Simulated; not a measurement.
# Ca: what the functional changes, part 2 of 2

How much do pressure and electronic structure of Ca hang on the functional? The cell is held and solved under LDA, PBEsol, PBE. Some runs scale the volume too.

Several functionals; a Materials Project cell. Earlier steps stand in the parts before.

## 7. PBEsol, PAW

The input, input.yaml:

```yaml
crystal:
  lattice:
    - [-2.2052049036, 2.2052049036, 2.19611481]
    - [2.2052049036, -2.2052049036, 2.19611481]
    - [2.2052049036, 2.2052049036, -2.19611481]
  atoms:
    - { symbol: Ca, position: [0.5, 0.5, 0.0] }
kpoints:
  mp_grid: { grid: [11, 11, 11] }
  band_path:
    path:
      - [0.0, 0.0, 0.0]
      - [0.0, 0.0, 0.5]
      - [-0.5, 0.5, 0.5]
      - [0.0, 0.0, 0.0]
      - [0.4979431938, 0.4979431938, -0.4979431938]
      - [-0.4979431938, 0.5020568062, 0.4979431938]
      - [-0.5, 0.5, 0.5]
      - [0.0, 0.0, 0.5]
      - [0.25, 0.25, 0.25]
    npoints: 5
scf:
  occupations: { method: fermi_dirac, width: 0.03 }
hamiltonian:
  xc: pbesol
  pseudopotentials: { kind: paw }
output:
  forces: true
  stress: true
  eigenvalues: true
  efg: { contact_densities: true }
```

The log of the run, cut to the lines that bear on the results:

```text
[...]
Pseudopotentials: kind: paw
Pseudopotential: Ca, paw, valence charge 10, recommended cutoff 420 eV (normal)
Functional definition: PBEsol
[...]
Crystal: 1 atoms, lattice volume = 42.718 Å³
Basis set: ecut = 420 eV, 871 PW (Γ), exchange–correlation on 54×54×54 points (8 copies of the dense FFT grid, shifted against one another)
Bands: 9, of which v1, the nominal top of the filled ones, is band 5 counted from 1 (4 counted from 0)
Symmetry: 16 space group operations
Space group: I4/mmm (ITA 139), of the structure as read, at distance tolerance 3.5e-5 Å
k-points: 126 of 1331
[...]
SCF iter   1: F=—  HF=-1793.712585 eV  |F-HF|=—  |Δ(HF+E_count)|=         —  Δρ=2.32e-3  dr2=2.19e-3  ethr=1.77e-3  ⟨swp⟩=6.3  Hψ=9814  notcnv=0
[...]
SCF iter   6: F=-1793.711708 eV  HF=-1793.711708 eV  |F-HF|=3.21e-10  |Δ(HF+E_count)|=   1.24e-8  Δρ=1.30e-6  dr2=6.62e-10  ethr=6.12e-10  ⟨swp⟩=2.0  Hψ=4026  notcnv=0
[...]
NSCF: frozen V_eff on 41 k-points
SCF converged after 6 iterations
Free energy (F): -1793.711708 eV
[...]
E sigma→0 (E₀):  -1793.709267 eV
Entropy (-TS):   -0.004881 eV (-4.881 meV/atom)
Fermi energy:    4.837233 eV
[...]
--- Forces (eV/Å), atoms counted from 1 ---
  atom   1  Ca     0.00000000     0.00000000     0.00000000
[...]
--- Stress (GPa, compression-positive) ---
       -0.847032       0.000000      -0.000000
        0.000000      -0.847032      -0.000000
        0.000000      -0.000000      -0.863780
  P = ⅓ Tr σ = -0.8526 GPa (-8.526 kbar)
--- PAW observables at the nuclei: V_zz in 10²¹ V/m², potentials from the cell's mean, atoms counted from 1 ---
  atom   1  Ca V_zz =    +0.028113   η = 0.0000   by run symmetry: allowed
            electrostatic potential = -2209.318413 V   contact ρ = 41145.598254 e/Å³
--- Band table (eV; the first three rows and the last of 126) ---
  k-point 0: bands = ["-37.0885", "-18.0822", "-18.0814", "-18.0814", "0.7850", "7.0893", "7.1077", "7.1077", "8.1434"]
[...]
```

Run time: 4 s. Hardware: 1 thread, shared host.

Result: pressure -0.85 GPa; no gap; Vzz Ca 0.03 (η = 0.00) (10²¹ V/m²).

## 8. PBEsol, LAPW, volume × 0.96

The input, input.yaml:

```yaml
crystal:
  lattice:
    - [-2.1754011838, 2.1754011838, 2.1664339444]
    - [2.1754011838, -2.1754011838, 2.1664339444]
    - [2.1754011838, 2.1754011838, -2.1664339444]
  atoms:
    - { symbol: Ca, position: [0.5, 0.5, 0.0] }
kpoints:
  mp_grid: { grid: [11, 11, 11] }
scf:
  occupations: { method: fermi_dirac, width: 0.03 }
hamiltonian:
  xc: pbesol
  pseudopotentials: { kind: all_electron, lapw: { basis_error: 0.0005 } }
output:
  forces: true
  stress: true
  eigenvalues: true
```

The log of the run, cut to the lines that bear on the results:

```text
LAPW: plane waves up to 5.119 Å⁻¹, error target 5.0e-4 eV per atom; small_component_spin mean_spin; Ca in spheres of 1.881 Å, 10 of its electrons in bands, Dirac shells []
[...]
Pseudopotentials: kind: all_electron
Pseudopotential: Ca, LAPW, valence charge 10, Koelling and Harmon's equation, gaussian nucleus
Functional definition: PBEsol
[...]
Crystal: 1 atoms, lattice volume = 41.009 Å³
Basis set: ecut = 99.85432397820712 eV, 87 PW (Γ), exchange–correlation at level 2
Bands: 9, of which v1, the nominal top of the filled ones, is band 5 counted from 1 (4 counted from 0)
Symmetry: 16 space group operations
Space group: I4/mmm (ITA 139), of the structure as read, at distance tolerance 3.4e-5 Å
k-points: 126 of 1331
[...]
SCF iter   1: F=—  HF=-18491.336204 eV  |F-HF|=—  |Δ(HF+E_count)|=         —  Δρ=2.82e-3  dr2=4.40e-3  ethr=4.40e-5  ⟨swp⟩=3.6  Hψ=9229  notcnv=0
[...]
SCF iter   7: F=-18491.338618 eV  HF=-18491.338618 eV  |F-HF|=1.01e-9  |Δ(HF+E_count)|=   1.44e-8  Δρ=2.39e-6  dr2=1.83e-9  ethr=3.98e-9  ⟨swp⟩=2.0  Hψ=3569  notcnv=0
[...]
SCF converged after 7 iterations
Free energy (F): -18491.338618 eV
[...]
E sigma→0 (E₀):  -18491.336075 eV
Entropy (-TS):   -0.005086 eV (-5.086 meV/atom)
Fermi energy:    5.422400 eV
[...]
--- Forces (eV/Å), atoms counted from 1 ---
  atom   1  Ca     0.00000000     0.00000000    -0.00000000
[...]
--- Stress (GPa, compression-positive) ---
       -0.231407       0.000000      -0.000000
        0.000000      -0.231407      -0.000000
       -0.000000      -0.000000      -0.257963
  P = ⅓ Tr σ = -0.2403 GPa (-2.403 kbar)
--- Band table (eV; the first three rows and the last of 126) ---
  k-point 0: bands = ["-36.4042", "-17.3903", "-17.3891", "-17.3891", "1.2922", "7.7308", "7.7499", "7.7499", "8.8303"]
[...]
```

Run time: 4.2 s. Hardware: 1 thread, shared host.

Result: pressure -0.24 GPa; no gap.

## 9. PBEsol, PAW, volume × 0.96

input.yaml, as its differences from that of step 8:

```diff
@@ -13,3 +13,3 @@
   xc: pbesol
-  pseudopotentials: { kind: all_electron, lapw: { basis_error: 0.0005 } }
+  pseudopotentials: { kind: paw }
 output:
@@ -18 +18,2 @@
   eigenvalues: true
+  efg: { contact_densities: true }
```

The log of the run, cut to the lines that bear on the results:

```text
[...]
Pseudopotentials: kind: paw
Pseudopotential: Ca, paw, valence charge 10, recommended cutoff 420 eV (normal)
Functional definition: PBEsol
[...]
Crystal: 1 atoms, lattice volume = 41.009 Å³
Basis set: ecut = 420 eV, 791 PW (Γ), exchange–correlation on 54×54×54 points (8 copies of the dense FFT grid, shifted against one another)
Bands: 9, of which v1, the nominal top of the filled ones, is band 5 counted from 1 (4 counted from 0)
Symmetry: 16 space group operations
Space group: I4/mmm (ITA 139), of the structure as read, at distance tolerance 3.4e-5 Å
k-points: 126 of 1331
[...]
SCF iter   1: F=—  HF=-1793.718291 eV  |F-HF|=—  |Δ(HF+E_count)|=         —  Δρ=2.32e-3  dr2=1.87e-3  ethr=1.77e-3  ⟨swp⟩=6.4  Hψ=9867  notcnv=0
[...]
SCF iter   6: F=-1793.717597 eV  HF=-1793.717597 eV  |F-HF|=7.30e-10  |Δ(HF+E_count)|=   2.39e-9  Δρ=2.13e-6  dr2=2.41e-9  ethr=2.87e-10  ⟨swp⟩=2.1  Hψ=3483  notcnv=0
[...]
SCF converged after 6 iterations
Free energy (F): -1793.717597 eV
[...]
E sigma→0 (E₀):  -1793.715054 eV
Entropy (-TS):   -0.005087 eV (-5.087 meV/atom)
Fermi energy:    5.126287 eV
[...]
--- Forces (eV/Å), atoms counted from 1 ---
  atom   1  Ca     0.00000000     0.00000000     0.00000000
[...]
--- Stress (GPa, compression-positive) ---
       -0.231021      -0.000000       0.000000
       -0.000000      -0.231021       0.000000
        0.000000       0.000000      -0.257574
  P = ⅓ Tr σ = -0.2399 GPa (-2.399 kbar)
--- PAW observables at the nuclei: V_zz in 10²¹ V/m², potentials from the cell's mean, atoms counted from 1 ---
  atom   1  Ca V_zz =    +0.036167   η = 0.0000   by run symmetry: allowed
            electrostatic potential = -2209.731386 V   contact ρ = 41145.807467 e/Å³
--- Band table (eV; the first three rows and the last of 126) ---
  k-point 0: bands = ["-36.6994", "-17.6887", "-17.6875", "-17.6875", "0.9961", "7.4346", "7.4537", "7.4537", "8.5340"]
[...]
```

Wall time 2.9 s (1 thread, shared host).

This run gives: pressure -0.24 GPa; no gap; Vzz Ca 0.04 (η = 0.00) (10²¹ V/m²).

## 10. PBE, LAPW

The input, input.yaml:

```yaml
crystal:
  lattice:
    - [-2.2052049036, 2.2052049036, 2.19611481]
    - [2.2052049036, -2.2052049036, 2.19611481]
    - [2.2052049036, 2.2052049036, -2.19611481]
  atoms:
    - { symbol: Ca, position: [0.5, 0.5, 0.0] }
kpoints:
  mp_grid: { grid: [11, 11, 11] }
  band_path:
    path:
      - [0.0, 0.0, 0.0]
      - [0.0, 0.0, 0.5]
      - [-0.5, 0.5, 0.5]
      - [0.0, 0.0, 0.0]
      - [0.4979431938, 0.4979431938, -0.4979431938]
      - [-0.4979431938, 0.5020568062, 0.4979431938]
      - [-0.5, 0.5, 0.5]
      - [0.0, 0.0, 0.5]
      - [0.25, 0.25, 0.25]
    npoints: 5
scf:
  occupations: { method: fermi_dirac, width: 0.03 }
hamiltonian:
  xc: pbe
  pseudopotentials: { kind: all_electron, lapw: { basis_error: 0.0005 } }
output:
  forces: true
  stress: true
  eigenvalues: true
```

The log of the run, cut to the lines that bear on the results:

```text
LAPW: plane waves up to 5.020 Å⁻¹, error target 5.0e-4 eV per atom; small_component_spin mean_spin; Ca in spheres of 1.907 Å, 10 of its electrons in bands, Dirac shells []
[...]
Pseudopotentials: kind: all_electron
Pseudopotential: Ca, LAPW, valence charge 10, Koelling and Harmon's equation, gaussian nucleus
Functional definition: PBE
[...]
Crystal: 1 atoms, lattice volume = 42.718 Å³
Basis set: ecut = 96.02288494789723 eV, 87 PW (Γ), exchange–correlation at level 2
Bands: 9, of which v1, the nominal top of the filled ones, is band 5 counted from 1 (4 counted from 0)
Symmetry: 16 space group operations
Space group: I4/mmm (ITA 139), of the structure as read, at distance tolerance 3.5e-5 Å
k-points: 126 of 1331
[...]
SCF iter   1: F=—  HF=-18514.448597 eV  |F-HF|=—  |Δ(HF+E_count)|=         —  Δρ=2.99e-3  dr2=5.35e-3  ethr=5.35e-5  ⟨swp⟩=3.5  Hψ=9143  notcnv=0
[...]
SCF iter   7: F=-18514.454352 eV  HF=-18514.454352 eV  |F-HF|=3.43e-9  |Δ(HF+E_count)|=   8.69e-8  Δρ=3.00e-6  dr2=3.29e-9  ethr=4.82e-9  ⟨swp⟩=2.0  Hψ=3569  notcnv=0
[...]
NSCF: frozen V_eff on 41 k-points
SCF converged after 7 iterations
Free energy (F): -18514.454352 eV
[...]
E sigma→0 (E₀):  -18514.451877 eV
Entropy (-TS):   -0.004949 eV (-4.949 meV/atom)
Fermi energy:    5.190806 eV
[...]
--- Forces (eV/Å), atoms counted from 1 ---
  atom   1  Ca     0.00000000     0.00000000     0.00000000
[...]
--- Stress (GPa, compression-positive) ---
       -0.202124       0.000000       0.000000
        0.000000      -0.202124      -0.000000
        0.000000      -0.000000      -0.218863
  P = ⅓ Tr σ = -0.2077 GPa (-2.077 kbar)
--- Band table (eV; the first three rows and the last of 126) ---
  k-point 0: bands = ["-36.9126", "-17.8266", "-17.8258", "-17.8258", "1.1476", "7.4531", "7.4713", "7.4713", "8.4936"]
[...]
```

It took 4.8 s on 1 thread, shared host.

In short: pressure -0.21 GPa; no gap.

## 11. PBE, PAW

input.yaml, as its differences from that of step 10:

```diff
@@ -25,3 +25,3 @@
   xc: pbe
-  pseudopotentials: { kind: all_electron, lapw: { basis_error: 0.0005 } }
+  pseudopotentials: { kind: paw }
 output:
@@ -30 +30,2 @@
   eigenvalues: true
+  efg: { contact_densities: true }
```

The log of the run, cut to the lines that bear on the results:

```text
[...]
Pseudopotentials: kind: paw
Pseudopotential: Ca, paw, valence charge 10, recommended cutoff 420 eV (normal)
Functional definition: PBE
[...]
Crystal: 1 atoms, lattice volume = 42.718 Å³
Basis set: ecut = 420 eV, 871 PW (Γ), exchange–correlation on 54×54×54 points (8 copies of the dense FFT grid, shifted against one another)
Bands: 9, of which v1, the nominal top of the filled ones, is band 5 counted from 1 (4 counted from 0)
Symmetry: 16 space group operations
Space group: I4/mmm (ITA 139), of the structure as read, at distance tolerance 3.5e-5 Å
k-points: 126 of 1331
[...]
SCF iter   1: F=—  HF=-1816.844936 eV  |F-HF|=—  |Δ(HF+E_count)|=         —  Δρ=9.74e-4  dr2=4.51e-4  ethr=1.77e-3  ⟨swp⟩=6.5  Hψ=9824  notcnv=0
[...]
SCF iter   6: F=-1816.845012 eV  HF=-1816.845012 eV  |F-HF|=1.39e-10  |Δ(HF+E_count)|=   4.71e-9  Δρ=5.25e-7  dr2=4.61e-11  ethr=1.48e-10  ⟨swp⟩=1.9  Hψ=3503  notcnv=0
[...]
NSCF: frozen V_eff on 41 k-points
SCF converged after 6 iterations
Free energy (F): -1816.845012 eV
[...]
E sigma→0 (E₀):  -1816.842538 eV
Entropy (-TS):   -0.004949 eV (-4.949 meV/atom)
Fermi energy:    4.906972 eV
[...]
--- Forces (eV/Å), atoms counted from 1 ---
  atom   1  Ca     0.00000000    -0.00000000    -0.00000000
[...]
--- Stress (GPa, compression-positive) ---
       -0.202668       0.000000       0.000000
        0.000000      -0.202668      -0.000000
       -0.000000      -0.000000      -0.219428
  P = ⅓ Tr σ = -0.2083 GPa (-2.083 kbar)
--- PAW observables at the nuclei: V_zz in 10²¹ V/m², potentials from the cell's mean, atoms counted from 1 ---
  atom   1  Ca V_zz =    +0.028709   η = 0.0000   by run symmetry: allowed
            electrostatic potential = -2209.460661 V   contact ρ = 41260.816303 e/Å³
--- Band table (eV; the first three rows and the last of 126) ---
  k-point 0: bands = ["-37.1941", "-18.1106", "-18.1097", "-18.1097", "0.8637", "7.1693", "7.1876", "7.1876", "8.2101"]
[...]
```

Wall time 3.9 s (1 thread, shared host).

This run gives: pressure -0.21 GPa; no gap; Vzz Ca 0.03 (η = 0.00) (10²¹ V/m²).

## 12. Comparison

| run | pressure (GPa) | Vzz Ca (10²¹ V/m²) | SCF cycles, all passes |
| --- | --- | --- | --- |
| LDA, LAPW | -1.92 | – | 7 |
| LDA, PAW | -1.92 | 0.03 | 6 |
| LDA, LAPW, volume × 0.96 | -1.43 | – | 7 |
| LDA, PAW, volume × 0.96 | -1.42 | 0.03 | 6 |
| PBEsol, LAPW | -0.85 | – | 7 |
| PBEsol, PAW | -0.85 | 0.03 | 6 |
| PBEsol, LAPW, volume × 0.96 | -0.24 | – | 7 |
| PBEsol, PAW, volume × 0.96 | -0.24 | 0.04 | 6 |
| PBE, LAPW | -0.21 | – | 7 |
| PBE, PAW | -0.21 | 0.03 | 6 |

## 13. What came out

The summary covers parts 1 to 2.

| quantity | value |
| --- | --- |
| pressure, LDA (LAPW) | -1.92 GPa |
| pressure, PBEsol (LAPW) | -0.85 GPa |
| pressure, PBE (LAPW) | -0.21 GPa |
| pressure, LDA, LAPW, volume × 0.96 | -1.43 GPa |
| pressure, PBEsol, LAPW, volume × 0.96 | -0.24 GPa |

**Reading.** At the same cell the pressure rises in the order LDA (-1.9 GPa) < PBEsol (-0.9 GPa) < PBE (-0.2 GPa) (LAPW): the lower it is, the smaller the cell that the functional wants. A straight line through the two PBEsol volumes puts zero pressure near 40.34 Å³/atom. Over the pairs set side by side here (LDA, LDA, PBEsol, PBEsol, PBE), PAW stays within 0.01 GPa of LAPW.
